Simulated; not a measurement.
# NiAs2O6: a trial structure relaxed, part 2 of 2

Aim: relax NiAs2O6 from this start, structure listed in a database for this formula (P-31m, No. 162), and see where it ends.

DFT PBEsol, scalar-relativistic, plane waves, PAW. The steps go on from the part before.

## 3. Full relaxation

Input file input.yaml:

```yaml
crystal:
  lattice:
    - [4.7761260733, 0.0, 0.0]
    - [-2.3880630366, 4.1362465111, 0.0]
    - [0.0, 0.0, 4.42010369]
  atoms:
    - { symbol: Ni, position: [0.0, 0.0, 0.0], spin: 1.77 }
    - { symbol: As, position: [0.33333333, 0.66666667, 0.5] }
    - { symbol: As, position: [0.66666667, 0.33333333, 0.5] }
    - { symbol: O, position: [0.36122723, 0.36122723, 0.72796343] }
    - { symbol: O, position: [0.63877277, 0.0, 0.72796343] }
    - { symbol: O, position: [0.0, 0.63877277, 0.72796343] }
    - { symbol: O, position: [0.36122723, 0.0, 0.27203657] }
    - { symbol: O, position: [0.0, 0.36122723, 0.27203657] }
    - { symbol: O, position: [0.63877277, 0.63877277, 0.27203657] }
basis:
  ecutwfc: 420
kpoints:
  mp_grid: { grid: [6, 6, 6] }
hamiltonian:
  xc: pbesol
scf:
  occupations: { method: gaussian, width: 0.02 }
output:
  forces: true
  stress: true
  eigenvalues: true
  populations: true
magnetization:
  spin_polarized: true
relax:
  adjacent_minimum: "off"
  f_tol: 0.01
  max_steps: 80
  cell: { stress_tol: 0.05 }
```

The run is started by

```bash
> dft run input.yaml --threads 1 --pin off --max-ram 2560MiB --backend cpu --events-out ev --progress --plain --runs-dir out
```

Standard output:

```text
Warning: RAYON_NUM_THREADS=1 ignored (pool sized by the plan → 1); use --threads N
Engine: dft, aarch64-unknown-linux-gnu
Pseudopotentials: kind: paw
Pseudopotential: Ni, paw, valence charge 18, recommended cutoff 420 eV (normal), Ni.paw
Pseudopotential: As, paw, valence charge 15, recommended cutoff 420 eV (normal), As.paw
Pseudopotential: O, paw, valence charge 6, recommended cutoff 420 eV (normal), O.paw
Functional definition: PBEsol
  exchange = pbesol_x
  correlation = pbesol_c
Crystal: 9 atoms, lattice volume = 87.320 Å³
Basis set: ecut = 420 eV, 1701 PW (Γ), exchange–correlation on 64×64×60 points (8 copies of the dense FFT grid, shifted against one another)
Bands: 52, of which v1, the nominal top of the filled ones, is band 42 counted from 1 (41 counted from 0)
Symmetry: 12 space group operations
Space group: P-31m (ITA 162), of the structure as read, at distance tolerance 4.4e-5 Å
Magnetic group: BNS 162.73 (UNI 1303), of the structure as read, at distance tolerance 4.4e-5 Å
k-points: 34 of 216
Non-local potential: Ni, projectors of the file, l = 0: 3, l = 1: 2, l = 2: 3, l = 3: 1
Non-local potential: As, projectors of the file, l = 0: 2, l = 1: 2, l = 2: 3, l = 3: 1
Non-local potential: O, projectors of the file, l = 0: 2, l = 1: 2, l = 2: 1
PAW form: soft (Blöchl's): semilocal exchange-correlation on the pseudo side does not see the compensation charge
PAW frozen core: Ni, regenerated for the run's functional, and the local potential with it (the file was generated under x = pbe(κ = 0.804, μ = 0.2195149727645171), c = pbe(β = 0.06672455060314922))
PAW frozen core: As, regenerated for the run's functional, and the local potential with it (the file was generated under x = pbe(κ = 0.804, μ = 0.2195149727645171), c = pbe(β = 0.06672455060314922))
PAW frozen core: O, regenerated for the run's functional, and the local potential with it (the file was generated under x = pbe(κ = 0.804, μ = 0.2195149727645171), c = pbe(β = 0.06672455060314922))
PAW one-centre angular grid: Ni, 590 points (default); XC on 64 Gauss nodes
PAW one-centre angular grid: As, 590 points (default); XC on 64 Gauss nodes
PAW one-centre angular grid: O, 110 points (default); XC on 64 Gauss nodes
Initial density: superposition of atomic densities (chi_scale 0.1, normalization cell, long waves kept (reshape's long-wave potential 0.05 eV rms))
Starting moments: Σ|m| = 1.77 μB on 1 of 9 sites
Initial wavefunctions: pseudopotential atomic-orbital guess
Functional: x = pbesol(κ = 0.804, μ = 0.12345679012345678), c = pbesol(β = 0.046)
SCF iter   1: F=—  HF=-18792.928347 eV  |F-HF|=—  |Δ(HF+E_count)|=         —  Δρ=1.19e-1 (↑7.46e-2 ↓1.19e-1)  dr2=2.50e1  dr2_m=7.84e-1  M=2.000 μB ∫|m|=2.002 μB  β_m=0.30  ethr=3.10e-3  ⟨swp⟩=6.1  Hψ=12356  notcnv=0
Mixer restart at iter 1: flushing history
preconditioner: auto → Resta (q_TF=auto, 2.711 Å⁻¹)  ε∞=5.0  [insulator: Δε(μ)=0.059 eV  Ē_g=14.852 eV  σ=0.020 eV  W_gap=0.62  n_scr=26 (ndim 8)  ℏωp=29.7 eV  f_vac=0.006  D(μ)=0.81/eV (n_scr^D=0)  ε∞_Penn≈5.0]
spin=Collinear: Resta preconditioning applied to the charge; magnetization (m = ρ↑ − ρ↓) channel mixes plain (no charge-response kernel on spin).
SCF iter   2: F=—  HF=-18791.594957 eV  |F-HF|=—  |Δ(HF+E_count)|=    1.33e0  Δρ=4.39e-2 (↑3.49e-2 ↓4.39e-2)  dr2=2.99e0  dr2_m=2.55e-1  M=2.000 μB ∫|m|=2.018 μB  β_m=0.34  ethr=3.10e-3  ⟨swp⟩=3.2  Hψ=7984  notcnv=0  defer=310
SCF iter   3: F=—  HF=-18791.145814 eV  |F-HF|=—  |Δ(HF+E_count)|=   4.49e-1  Δρ=2.75e-2 (↑2.17e-2 ↓2.75e-2)  dr2=1.19e0  dr2_m=9.60e-2  M=2.000 μB ∫|m|=2.029 μB  β_m=0.50  ethr=3.10e-3  ⟨swp⟩=2.0  Hψ=4430  notcnv=0  defer=338
SCF iter   4: F=—  HF=-18790.918930 eV  |F-HF|=—  |Δ(HF+E_count)|=   2.27e-1  Δρ=9.53e-3 (↑4.51e-3 ↓9.53e-3)  dr2=6.65e-2  dr2_m=1.06e-2  M=2.000 μB ∫|m|=2.054 μB  β_m=0.65  ethr=1.42e-3  ⟨swp⟩=3.3  Hψ=5164  notcnv=0  defer=329
SCF iter   5: F=—  HF=-18790.959404 eV  |F-HF|=—  |Δ(HF+E_count)|=         —  Δρ=7.77e-3 (↑2.37e-3 ↓7.77e-3)  dr2=5.27e-2  dr2_m=7.29e-3  M=2.000 μB ∫|m|=2.061 μB  β_m=0.65  ethr=7.92e-5  ⟨swp⟩=2.6  Hψ=5310  notcnv=0  defer=327
Mixer restart at iter 5: flushing history
SCF iter   6: F=—  HF=-18790.970031 eV  |F-HF|=—  |Δ(HF+E_count)|=   1.06e-2  Δρ=3.14e-3 (↑3.14e-3 ↓2.08e-3)  dr2=1.19e-2  dr2_m=2.52e-4  M=2.000 μB ∫|m|=2.057 μB  β_m=0.58  ethr=6.27e-5  ⟨swp⟩=2.8  Hψ=6858  notcnv=0  defer=327
SCF iter   7: F=—  HF=-18790.962714 eV  |F-HF|=—  |Δ(HF+E_count)|=   7.32e-3  Δρ=2.90e-3 (↑8.98e-4 ↓2.90e-3)  dr2=8.44e-3  dr2_m=9.62e-4  M=2.000 μB ∫|m|=2.059 μB  β_m=0.60  ethr=1.42e-5  ⟨swp⟩=2.5  Hψ=7356  notcnv=0  defer=327
SCF iter   8: F=—  HF=-18790.962393 eV  |F-HF|=—  |Δ(HF+E_count)|=   3.21e-4  Δρ=9.17e-4 (↑3.87e-4 ↓9.17e-4)  dr2=9.65e-4  dr2_m=9.91e-5  M=2.000 μB ∫|m|=2.058 μB  β_m=0.58  ethr=1.00e-5  ⟨swp⟩=2.0  Hψ=4223  notcnv=0  defer=327
SCF iter   9: F=—  HF=-18790.962397 eV  |F-HF|=—  |Δ(HF+E_count)|=   4.66e-6  Δρ=1.35e-4 (↑1.25e-4 ↓1.35e-4)  dr2=6.05e-5  dr2_m=1.84e-6  M=2.000 μB ∫|m|=2.058 μB  β_m=0.77  ethr=1.15e-6  ⟨swp⟩=2.6  Hψ=6376  notcnv=0  defer=327
SCF iter  10: F=—  HF=-18790.962446 eV  |F-HF|=—  |Δ(HF+E_count)|=   4.85e-5  Δρ=7.83e-5 (↑4.92e-5 ↓7.83e-5)  dr2=1.22e-5  dr2_m=9.89e-7  M=2.000 μB ∫|m|=2.058 μB  β_m=0.89  ethr=7.21e-8  ⟨swp⟩=2.0  Hψ=4591  notcnv=0  defer=327
SCF iter  11: F=—  HF=-18790.962457 eV  |F-HF|=—  |Δ(HF+E_count)|=   1.11e-5  Δρ=1.08e-5 (↑8.78e-6 ↓1.08e-5)  dr2=3.88e-7  dr2_m=3.83e-9  M=2.000 μB ∫|m|=2.057 μB  β_m=0.94  ethr=1.45e-8  ⟨swp⟩=2.0  Hψ=4992  notcnv=0  defer=327
SCF iter  12: F=—  HF=-18790.962457 eV  |F-HF|=—  |Δ(HF+E_count)|=   4.08e-7  Δρ=1.98e-6 (↑1.66e-6 ↓1.98e-6)  dr2=8.93e-9  dr2_m=2.18e-10  M=2.000 μB ∫|m|=2.057 μB  β_m=0.95  ethr=4.62e-10  ⟨swp⟩=2.0  Hψ=5315  notcnv=0  defer=327
SCF iter  13: F=-18790.962457 eV  HF=-18790.962457 eV  |F-HF|=6.80e-10  |Δ(HF+E_count)|=   4.92e-9  Δρ=7.40e-7 (↑5.75e-7 ↓7.40e-7)  dr2=1.03e-9  dr2_m=6.10e-11  M=2.000 μB ∫|m|=2.057 μB  ethr=1.06e-11  ⟨swp⟩=9.4  Hψ=14612  notcnv=0
SCF 1 converged in 13 iterations: F = -18790.962457 eV  dr2 = 1.03e-9
relax step   1: F+E_penalty+E_count = -18790.96245742 eV  Δ(F+E_penalty+E_count) = +0.000e0 eV  max|allowed force component| = 3.248e-1 eV/Å  Δτ_max = 0.0000 Å  P = +1.612 GPa  Ω = 87.320 Å³  (13 SCF iters, dr2 threshold 1.00e-7 eV, accepted)
[... from here on, the SCF cycles and remarks between the steps are left out ...]
relax step   2: F+E_penalty+E_count = -18790.97728019 eV  Δ(F+E_penalty+E_count) = -1.482e-2 eV  max|allowed force component| = 1.449e-1 eV/Å  Δτ_max = 0.0107 Å  P = +1.000 GPa  Ω = 87.075 Å³  energy of the carried Pulay correction = +1.373e-3 eV  (8 SCF iters, dr2 threshold 9.00e-7 eV, accepted)
relax step   3: F+E_penalty+E_count = -18790.98165663 eV  Δ(F+E_penalty+E_count) = -4.376e-3 eV  max|allowed force component| = 1.770e-2 eV/Å  Δτ_max = 0.0073 Å  P = -0.104 GPa  Ω = 87.194 Å³  energy of the carried Pulay correction = +7.071e-4 eV  (7 SCF iters, dr2 threshold 9.00e-7 eV, accepted)
relax step   4: F+E_penalty+E_count = -18790.98223206 eV  Δ(F+E_penalty+E_count) = -5.754e-4 eV  max|allowed force component| = 2.586e-3 eV/Å  Δτ_max = 0.0013 Å  P = -0.002 GPa  Ω = 87.113 Å³  energy of the carried Pulay correction = +1.158e-3 eV  (7 SCF iters, dr2 threshold 1.01e-7 eV, accepted)
relax step   5: F+E_penalty+E_count = -18790.98057315 eV  Δ(F+E_penalty+E_count) = +1.659e-3 eV  max|allowed force component| = 2.285e-3 eV/Å  Δτ_max = 0.0000 Å  P = -0.021 GPa  Ω = 87.113 Å³  stress off target by 5.62e-2 GPa  SCF on the basis re-selected at this cell (its energy is not comparable with the rows above)  (8 SCF iters)
relax step   6: F+E_penalty+E_count = -18790.98064853 eV  Δ(F+E_penalty+E_count) = -7.537e-5 eV  max|allowed force component| = 9.915e-5 eV/Å  Δτ_max = 0.0002 Å  P = -0.004 GPa  Ω = 87.102 Å³  energy of the carried Pulay correction = +7.128e-5 eV  (6 SCF iters, dr2 threshold 7.90e-9 eV, accepted)
relax step   7: F+E_penalty+E_count = -18790.98055743 eV  Δ(F+E_penalty+E_count) = +9.110e-5 eV  max|allowed force component| = 1.172e-4 eV/Å  Δτ_max = 0.0000 Å  P = -0.005 GPa  Ω = 87.102 Å³  stress off target by 5.99e-3 GPa  SCF on the basis re-selected at this cell (its energy is not comparable with the rows above)  (5 SCF iters)
basis re-selected at this cell: Δ(F+E_penalty+E_count) = +9.110e-5 eV, ΔP = -0.001 GPa vs the last step (what re-selecting the basis moved, of the pressure what is left beyond the Pulay correction that the steps carried, after the strain that the cell walked since its last selection, with what the two solves' SCF thresholds leave and, on support functions, any second-order correction that the steps lacked; it is no measure of the basis error at this ecutwfc). This SCF's stress stands 5.99e-3 GPa from its target on what of the cell is left free (relax.cell.stress_tol is 5.00e-2 GPa) and its largest allowed force component is 1.17e-4 eV/Å (relax.f_tol is 1.00e-2 eV/Å): within both
SCF converged after 5 iterations
Magnetization: 2.0000 μB (43.0000 up, 41.0000 down)
Absolute magnetization: 2.0569 μB (∫|ρ↑−ρ↓|, with the PAW one-centre terms)
Spin contamination: 0.0039 ħ² per cell (⟨S²⟩ above its minimum at these occupations)
Per-site moments (μB) at R_I (Å): [(1.6021788283628844, 0.8608390267327253), (0.0035720709905834058, 0.7597290185143994), (0.003572070990583406, 0.7597290185143997), (0.05461331964667364, 0.7597290185143994), (0.05461331964667396, 0.7597290185143997), (0.05461331964667378, 0.7597290185143998), (0.05461331964667396, 0.7597290185143999), (0.05461331964667378, 0.7597290185143999), (0.054613319646673854, 0.7597290185143998)]
Free energy (F): -18790.980557 eV
Harris-Foulkes:  -18790.980557 eV  (|F-HF|=3.64e-12)
Internal energy: -18790.980557 eV  (E = F + TS)
E sigma→0 (E₀):  -18790.980557 eV
Fermi energy:    11.165797 eV
--- Per-component energies (eV) ---
  E_band       = -851.852143
  E_kinetic    = 1536.716183
  E_local      = -9351.007833  (includes V_loc(G=0)·N_el)
  E_nonlocal   = -387.503662
  E_hartree    = 4239.293871
  E_xc         = -673.293244
  E_vxc        = -822.384338  (∫ρ·V_xc dr)
  E_paw        = -6114.569865  (= ΣΔE_a)
  E_vpaw       = -306.275657  (= ΣTr[D̂ρ^β])
  E_aug_tail   = 0.015315  (compensation charges beyond the density's cutoff)
  E_ewald      = -8042.973197
  E_core_change = 2.341874  (= ΣΔE_core)
  E_smearing   = -0.000000  (= −TS)
  E_closure    = -0.000000  (closes the sum)
  Σ components = -18790.980557   (vs F -18790.980557, Δ=0.00e0)
--- Forces (eV/Å), atoms counted from 1 ---
  atom   1  Ni     0.00000000     0.00000000     0.00000000
  atom   2  As    -0.00000000    -0.00000000    -0.00000000
  atom   3  As     0.00000000     0.00000000     0.00000000
  atom   4  O     -0.00000689    -0.00001193     0.00011719
  atom   5  O      0.00001378    -0.00000000     0.00011719
  atom   6  O     -0.00000689     0.00001193     0.00011719
  atom   7  O     -0.00001378     0.00000000    -0.00011719
  atom   8  O      0.00000689    -0.00001193    -0.00011719
  atom   9  O      0.00000689     0.00001193    -0.00011719
  max |Σ_I F_I| component: 8.68e-18 eV/Å
--- Stress (GPa, compression-positive) ---
       -0.005986       0.000000       0.000000
        0.000000      -0.005986      -0.000000
        0.000000      -0.000000      -0.001949
  P = ⅓ Tr σ = -0.0046 GPa (-0.046 kbar)
--- Band table (eV; the first three rows and the last of 68) ---
  k-point 0 ↑: bands = ["-93.1165", "-53.6515", "-53.6219", "-53.6219", "-26.5596", "-26.5596", "-26.5447", "-26.5447", "-26.4941", "-26.4796", "-26.4796", "-26.4706", "-26.4706", "-26.4552", "-11.9399", "-8.4725", "-8.4725", "-8.2520", "-7.2632", "-7.2632", "-2.1947", "0.9986", "3.1819", "3.1819", "3.3662", "4.4831", "4.4831", "5.8407", "6.5818", "6.5818", "6.7029", "7.1576", "7.1576", "7.9092", "7.9092", "8.7420", "8.7420", "9.3447", "9.3729", "9.4868", "9.4868", "9.6346", "9.6346", "12.2171", "14.3438", "16.7181", "19.1019", "19.8371", "19.8371", "20.5652", "20.5652", "21.6885"]
[... 3 lines left out ...]
--- Relaxed structure (5 steps of the walk, 5 accepted, 2 SCFs on fresh bases) ---
  F+E_penalty+E_count = -18790.98055743 eV   max|allowed force component| = 1.172e-4 eV/Å   (the final SCF, on the basis selected at the relaxed cell)
  cell:  # Å, volume = 87.1018 Å³
    - [4.787358351926084, -2.8935403668065166e-11, -1.1058004896294051e-33]
    - [-2.3936791759379834, 4.14597394980206, 6.576433574456318e-34]
    - [-1.0233718184216374e-33, 1.1193129263986664e-34, 4.388383939550166]
  atoms:
    - { symbol: Ni, position: [-7.61855571551469e-20, -2.1843519432238557e-20, -8.619177816631735e-20] }
    - { symbol: As, position: [0.33333333333333337, 0.6666666666666665, 0.4999999999999999] }
    - { symbol: As, position: [0.6666666666666666, 0.3333333333333333, 0.4999999999999999] }
    - { symbol: O, position: [0.3597265259890533, 0.35972652598905325, 0.731406533712127] }
    - { symbol: O, position: [0.6402734740109467, -1.1701155096624776e-19, 0.731406533712127] }
    - { symbol: O, position: [5.551115123125783e-17, 0.6402734740109466, 0.731406533712127] }
    - { symbol: O, position: [0.35972652598905325, 7.332451138134213e-20, 0.2685934662878727] }
    - { symbol: O, position: [5.379031578122175e-35, 0.35972652598905325, 0.2685934662878727] }
    - { symbol: O, position: [0.6402734740109468, 0.6402734740109467, 0.2685934662878727] }
--- Löwdin populations: 9 sites ---
  site symbol       q [e]    m [muB]
     0     Ni     16.8184     1.5729
     1     As     13.1687    -0.0000
     2     As     13.1687    -0.0000
     3      O      6.7173     0.0708
     4      O      6.7173     0.0708
     5      O      6.7173     0.0708
     6      O      6.7173     0.0708
     7      O      6.7173     0.0708
     8      O      6.7173     0.0708
  spilling = 0.006436 (of n_electrons = 84.000000)
```

Run time: 2.7 min. Hardware: 1 thread of Arm Neoverse V1, shared host; peak memory 0.54 GiB.

Step by step:

| step | energy from step 1 (eV/cell) | largest force component (eV/Å) | pressure (GPa) | volume (Å³) |
| --- | --- | --- | --- | --- |
| 1 | 0.0000 | 0.3248 | 1.61 | 87.32 |
| 2 | -0.0148 | 0.1449 | 1.00 | 87.08 |
| 3 | -0.0192 | 0.0177 | -0.10 | 87.19 |
| 4 | -0.0198 | 0.0026 | 0.00 | 87.11 |
| 5 | -0.0181 | 0.0023 | -0.02 | 87.11 |
| 6 | -0.0182 | 0.0001 | 0.00 | 87.10 |
| 7 | -0.0181 | 0.0001 | 0.00 | 87.10 |

Step 1 is the start. Steps 5, 7 each repeat the geometry before them on a plane-wave basis chosen anew, so the energy can jump there without any move.

|  | before | after | change |
| --- | --- | --- | --- |
| a (Å) | 4.776 | 4.787 | +0.2 % |
| b (Å) | 4.776 | 4.787 | +0.2 % |
| c (Å) | 4.420 | 4.388 | -0.7 % |
| volume (Å³/atom) | 9.70 | 9.68 | -0.3 % |
| shortest distance (Å) | 1.832 | 1.842 | +0.5 % |
| space group (0.01 Å) | P-31m | P-31m | same |

The run keeps the 12 symmetry operations of the start, so it could not have lowered the symmetry.

Per atom:

```csv
atom,moment in the atom's sphere (μB),Löwdin electrons
Ni1,1.60,16.82
As2,0.00,13.17
As3,0.00,13.17
O4,0.05,6.72
O5,0.05,6.72
O6,0.05,6.72
O7,0.05,6.72
O8,0.05,6.72
O9,0.05,6.72
```

The Löwdin counts miss 0.54 of the 84 electrons, which the atomic orbitals do not span, so they are no charges.

## 4. Results

This closing draws on all 2 parts. Changes of volume or cell count from the first structure of part 1.

Formation energies count from the elements, computed with the same settings in runs not shown here.

| quantity | value |
| --- | --- |
| cell | a = 4.787 Å, b = 4.787 Å, c = 4.388 Å, α = 90.00°, β = 90.00°, γ = 120.00° |
| space group | P-31m (No. 162) |
| volume | 9.68 Å³/atom |
| gap on the mesh | 1.04 eV |
| formation energy from the elements | -1.141 eV/atom |
| largest moment | 1.60 μB |

**Reading.** The space group stayed P-31m, and from the first guess the volume went from 9.70 to 9.68 Å³/atom. With -1.14 eV/atom it lies under the elements, which doesn't yet make it stable against other compounds of them.

The gaps are Kohn-Sham values of a semilocal functional, not quasiparticle or optical gaps. Such gaps usually fall short of the measured ones.
